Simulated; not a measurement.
# RbYSc: from a guess to a relaxed structure, part 2 of 2

The task: take a trial cell of RbYSc to zero force and stress.

DFT PBE, scalar-relativistic, plane waves, PAW. Earlier steps stand in the parts before.

## 4. Spin check on a coarse mesh

input.yaml reads:

```yaml
crystal:
  lattice:
    - [4.9749808906, 0.0, 0.0]
    - [0.0, 4.9749808906, 0.0]
    - [0.0, 0.0, 5.923440731]
  atoms:
    - { symbol: Rb, position: [0.0, 0.0, 0.0] }
    - { symbol: "Y", position: [0.5, 0.5, 0.0] }
    - { symbol: Sc, position: [0.5, 0.5, 0.5], spin: 1.0 }
basis:
  ecutwfc: 420
kpoints:
  mp_grid: { grid: [4, 4, 4] }
hamiltonian:
  xc: pbe
scf:
  occupations: { method: gaussian, width: 0.1 }
  lower_state_search: "off"
output:
  forces: true
  stress: true
  eigenvalues: true
  populations: true
magnetization:
  spin_polarized: true
```

Run with:

```
$ dft run input.yaml --threads 1 --pin off --max-ram 2560MiB --backend cpu --events-out ev --progress --plain --runs-dir out
```

Output (excerpt; [...] marks lines left out):

```text
[...]
SCF converged after 19 iterations
Magnetization: 0.6965 μB (15.8482 up, 15.1518 down)
Absolute magnetization: 0.6969 μB (∫|ρ↑−ρ↓|, with the PAW one-centre terms)
Spin contamination: 0.0091 ħ² per cell (⟨S²⟩ above its minimum at these occupations)
Per-site moments (μB) at R_I (Å): [(0.027104684343252774, 1.4511101236569095), (0.1570207434354842, 1.2217096507687502), (0.17921791281273894, 1.2217096507687502)]
Free energy (F): -9247.494740 eV
[...]
E sigma→0 (E₀):  -9247.480191 eV
Entropy (-TS):   -0.029098 eV (-9.699 meV/atom)
Fermi energy:    4.384535 eV
[...]
--- Forces (eV/Å), atoms counted from 1 ---
  atom   1  Rb    -0.00000000    -0.00000000     0.00000000
  atom   2  Y     -0.00000000    -0.00000000     0.00000000
  atom   3  Sc     0.00000000     0.00000000     0.00000000
[...]
--- Stress (GPa, compression-positive) ---
       -0.030904       0.000000       0.000000
        0.000000      -0.030904       0.000000
        0.000000       0.000000       0.035134
  P = ⅓ Tr σ = -0.0089 GPa (-0.089 kbar)
--- Band table (eV; the first three rows and the last of 36) ---
  k-point 0 ↑: bands = ["-45.9511", "-38.8640", "-24.6666", "-24.6666", "-24.4377", "-23.3657", "-18.9765", "-18.9765", "-18.7235", "-7.5718", "-7.5718", "-7.3655", "1.1450", "3.7534", "3.7991", "4.2801", "4.2801", "4.7933", "5.1403", "5.5774"]
[...]
--- Löwdin populations: 3 sites ---
  site symbol       q [e]    m [muB]
     0     Rb      8.8357     0.0392
     1      Y     11.2723     0.3759
     2     Sc     10.6242     0.2455
  spilling = 0.008638 (of n_electrons = 31.000000)
```

Run time: 15 s. Hardware: 1 thread of Arm Neoverse V1, shared host; peak memory 0.43 GiB.

Per atom:

```csv
atom,moment in the atom's sphere (μB),Löwdin electrons
Rb1,0.03,8.84
Y2,0.16,11.27
Sc3,0.18,10.62
```

The Löwdin counts miss 0.27 of the 31 electrons, which the atomic orbitals do not span, so they are no charges.

The same cell is solved with trial moments on Sc. The largest site moment that stays is 0.18 μB and the cell's total 0.70 μB. The workflow keeps spin only above 0.25 μB on a site, so the next run goes without spin, although a moment survived, so a magnetic state may lie a little lower.

## 5. Final relaxation

The end of the coarse run is made exact in the group found at a tolerance of 0.06 Å and reduced to its primitive cell.

input.yaml reads:

```yaml
crystal:
  lattice:
    - [4.9749808906, 0.0, 0.0]
    - [0.0, 4.9749808906, 0.0]
    - [0.0, 0.0, 5.923440731]
  atoms:
    - { symbol: Rb, position: [0.0, 0.0, 0.0] }
    - { symbol: "Y", position: [0.5, 0.5, 0.0] }
    - { symbol: Sc, position: [0.5, 0.5, 0.5] }
basis:
  ecutwfc: 420
kpoints:
  mp_grid: { grid: [10, 10, 8] }
hamiltonian:
  xc: pbe
scf:
  occupations: { method: gaussian, width: 0.1 }
output:
  forces: true
  stress: true
  eigenvalues: true
relax:
  adjacent_minimum: "off"
  f_tol: 0.01
  max_steps: 80
  cell: { stress_tol: 0.05 }
```

Run with:

```
$ dft run input.yaml --threads 1 --pin off --max-ram 2560MiB --backend cpu --events-out ev --progress --plain --runs-dir out
```

Output (excerpt; [...] marks lines left out):

```text
Warning: RAYON_NUM_THREADS=1 ignored (pool sized by the plan → 1); use --threads N
[...]
[... 5 set-up lines as earlier in the session ...]
[...]
Crystal: 3 atoms, lattice volume = 146.608 Å³
Basis set: ecut = 420 eV, 2855 PW (Γ), exchange–correlation on 72×72×80 points (8 copies of the dense FFT grid, shifted against one another)
Bands: 20, of which v1, the nominal top of the filled ones, is band 16 counted from 1 (15 counted from 0)
[... 1 set-up line as earlier in the session ...]
Space group: P4/mmm (ITA 123), of the structure as read, at distance tolerance 5.3e-5 Å
k-points: 105 of 800
[...]
--- Stress (GPa, compression-positive) ---
       -0.026830       0.000000      -0.000000
        0.000000      -0.026830      -0.000000
       -0.000000      -0.000000       0.042140
  P = ⅓ Tr σ = -0.0038 GPa (-0.038 kbar)
--- Band table (eV; the first three rows and the last of 105) ---
  k-point 0: bands = ["-45.7410", "-38.6565", "-24.4628", "-24.4628", "-24.2151", "-23.2571", "-18.7623", "-18.7623", "-18.5065", "-7.4620", "-7.4620", "-7.2558", "1.3354", "4.0231", "4.0342", "4.4526", "4.4526", "4.9957", "5.3071", "5.7941"]
[...]
--- Relaxed structure (3 steps of the walk, 3 accepted, 1 SCFs on fresh bases) ---
  F+E_penalty+E_count = -9247.49148065 eV   max|allowed force component| = 3.524e-28 eV/Å   (the final SCF, on the basis selected at the relaxed cell)
  cell:  # Å, volume = 144.1986 Å³
    - [4.946028277791317, 0.0, 0.0]
    - [0.0, 4.946028277791317, 0.0]
    - [0.0, 0.0, 5.89451306743381]
  atoms:
    - { symbol: Rb, position: [-5.1162751314076895e-36, -8.317097504258808e-37, 0.0] }
    - { symbol: Y, position: [0.5, 0.5, 0.0] }
    - { symbol: Sc, position: [0.5, 0.5, 0.5000000000000001] }
```

It took 73 s on 1 thread of Arm Neoverse V1, shared host; peak memory 0.57 GiB.

The steps of the relaxation:

```csv
step,energy from step 1 (eV/cell),largest force component (eV/Å),pressure (GPa),volume (Å³)
1,0.0000,0.0000,-0.14,146.61
2,-0.0006,0.0000,-0.10,145.90
3,-0.0012,0.0000,0.00,144.20
4,-0.0011,0.0000,0.00,144.20
```

Step 1 is the start. Step 4 repeats the geometry before it on a plane-wave basis chosen anew for that cell, so its energy need not be comparable with the rows above.

|  | before | after | change |
| --- | --- | --- | --- |
| a (Å) | 4.975 | 4.946 | -0.6 % |
| b (Å) | 4.975 | 4.946 | -0.6 % |
| c (Å) | 5.923 | 5.895 | -0.5 % |
| volume (Å³/atom) | 48.87 | 48.07 | -1.6 % |
| shortest distance (Å) | 2.962 | 2.947 | -0.5 % |
| space group (0.01 Å) | P4/mmm | P4/mmm | same |

Forces and stress were held to the start's 16 operations: a distortion of lower symmetry was not tested.

## 6. What came out

The summary covers parts 1 to 2. Changes of volume or cell count from the first structure of part 1.

| quantity | value |
| --- | --- |
| symmetry at the end (tolerance 0.05 Å) | space group P4/mmm (No. 123) |
| conventional cell | a = 4.946 Å, b = 4.946 Å, c = 5.895 Å, α = 90.00°, β = 90.00°, γ = 90.00° |
| volume | 48.07 Å³/atom |
| energy over the elements | +1.45 eV/atom |
| gap on the mesh | none (metal) |

What this shows: The space group P4/mmm (No. 123) is kept, and the volume per atom grows by 81.6 % from the first guess. The formation energy is positive, so the separate elements lie lower. No finished test with a distortion of lower symmetry is shown, so the end may be a saddle point. Other magnetic orders were not searched.
